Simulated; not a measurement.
# TaN (P-6m2): check of PAW against all-electron LAPW

How well does PAW follow the all-electron answer for TaN (P-6m2)? Wanted for TaN (P-6m2): a check of PAW against all-electron LAPW.

All numbers are computed with an electronic-structure code, driven from Python. The levels of theory stand in the script.

## 1. The structure

It takes space group P-6m2 (No. 187, hexagonal). Conventional cell: a = 2.938 Å, b = 2.938 Å, c = 2.883 Å, α = 90.00°, β = 90.00°, γ = 120.00°. Ta (site symmetry -6m2) has 6 N at 2.23 Å as nearest neighbours. Around N (site symmetry -6m2) lie 6 Ta at 2.23 Å.

The script reads tan.cif:

```cif
data_TaN
_cell_length_a 2.938000
_cell_length_b 2.938000
_cell_length_c 2.883000
_cell_angle_alpha 90.00000
_cell_angle_beta 90.00000
_cell_angle_gamma 120.00000
_symmetry_space_group_name_H-M 'P 1'
_symmetry_Int_Tables_number 1
loop_
_symmetry_equiv_pos_as_xyz
'x, y, z'
loop_
_atom_site_label
_atom_site_type_symbol
_atom_site_fract_x
_atom_site_fract_y
_atom_site_fract_z
Ta1 Ta    0.333333    0.666667    0.500000
N2 N    0.000000    0.000000    0.000000
```

## 2. The script

paw_lapw_tan.py reads:

```python
# -*- coding: utf-8 -*-
'''PAW against all-electron LAPW for TaN.'''

import dft as az
from ase.io import read
import numpy as np
from tabulate import tabulate


def count_gap(report):
    # lowest empty less highest filled band, counting bands; zero where they overlap
    return max(report.get('gap_by_band_count_ev') or 0.0, 0.0)

atoms = read('tan.cif')
cell = az.Crystal.from_ase(atoms)

calc = (
    cell.calculation()
    .functional('lda')
    .kpoints(spacing=0.24)
    .occupations(az.OccupationsMethod.GAUSSIAN)
    .stress()
    .forces()
    .band_table()
)
variants = {
    'PAW': calc.pseudopotentials('paw'),
    'LAPW': calc.pseudopotentials('all_electron', lapw=True),
}
# totals differ by the cores that each treatment holds, so compare what does not depend on them
rows = []
for label, variant in variants.items():
    r = variant.run(threads=1, backend='cpu').report
    levels = np.array(r['eigenvalues_ev'][0]) - r['fermi_energy_ev']
    print(label, 'levels at the first k-point near E_F:', np.round(levels[np.abs(levels) < 5], 3))
    rows.append((label, r['n_electrons'], np.trace(r['stress_gpa']) / 3, count_gap(r)))
print(tabulate(rows, headers=['treatment', 'electrons in bands', 'P GPa', 'gap by band count eV'], floatfmt='.4f', tablefmt='simple'))
```

## 3. What the engine is handed

The package turns the script's settings into the engine's input (first run):

```yaml
crystal:
  lattice:
    - [2.938, 0.0, 0.0]
    - [-1.4689999999999994, 2.544382636318681, 0.0]
    - [0.0, 0.0, 2.883]
  atoms:
    - { symbol: Ta, position: [0.33333300000000005, 0.666667, 0.5] }
    - { symbol: "N", position: [0.0, 0.0, 0.0] }
kpoints:
  mp_grid:
    kspacing: 0.24
hamiltonian:
  xc: lda
  pseudopotentials:
    kind: paw
scf:
  occupations:
    method: gaussian
output:
  forces: true
  stress: true
  eigenvalues: true
```

## 4. Running it

Started as:

```
$ python paw_lapw_tan.py
```

Standard output:

```text
DeckWarning: the atoms were moved onto the symmetric positions of the space group found under crystal.symmetry.tolerance 1.0e-5 (fractional; no operation is sought that the atoms, as they stand in a round, miss by more than twice it, and no atom is moved by as much as it), and the run uses the moved positions. Before [...]
DeckWarning: basis.ecutwfc = 420 eV, auto-derived from the records' recommended cutoffs: set by Ta (normal level)
PAW levels at the first k-point near E_F: [-4.572 -4.572 -4.21  -2.917  2.296  3.544  3.544  3.916]
LAPW levels at the first k-point near E_F: [-4.563 -4.563 -4.203 -2.902  2.304  3.547  3.547  3.922  3.922]
treatment      electrons in bands     P GPa    gap by band count eV
-----------  --------------------  --------  ----------------------
PAW                       18.0000  -11.5694                  0.0000
LAPW                      52.0000  -11.5073                  0.0000
```

(Warnings from the package without file and line, shortened.)

Wall time 52 s (1 thread of Arm Neoverse V2, shared host); peak memory 0.64 GiB.

## 5. Inputs of later runs

The engine's inputs for the other runs:

Run 2, against run 1:

```diff
@@ -15 +15,2 @@
-    kind: paw
+    kind: all_electron
+    lapw: {}
```

## 6. The engine's runs

One row for each of the 2 runs:

| run | potentials | energy (eV/atom) | pressure (GPa) | SCF cycles | CPU time (s) |
| --- | --- | --- | --- | --- | --- |
| 1 | paw | -5029.6250 | -11.57 | 6 | 2.1 |
| 2 | all_electron | -212901.2249 | -11.51 | 7 | 48 |

Energies are free energies F = E - TS of the smeared occupations. Totals hang on method, basis and potentials, so only like runs compare.

## 7. Results

```
              quantity     value
         runs compared         2
difference in pressure  0.06 GPa
```

**Reading.** PAW gives -11.569 GPa and LAPW -11.507 GPa, 0.06 GPa apart. They took 2.1 and 48.5 s of processor time. Spin is left out of this run. The computed bands are complete only to about 3.3 eV above the Fermi level. At these settings the cell as given stands under about -12 GPa, so it isn't at this functional's equilibrium volume. Pressure is positive in compression; the treatments may keep other shells as core, so totals and counts of electrons can differ. Spin-orbit coupling is left out, though heavy elements are present.
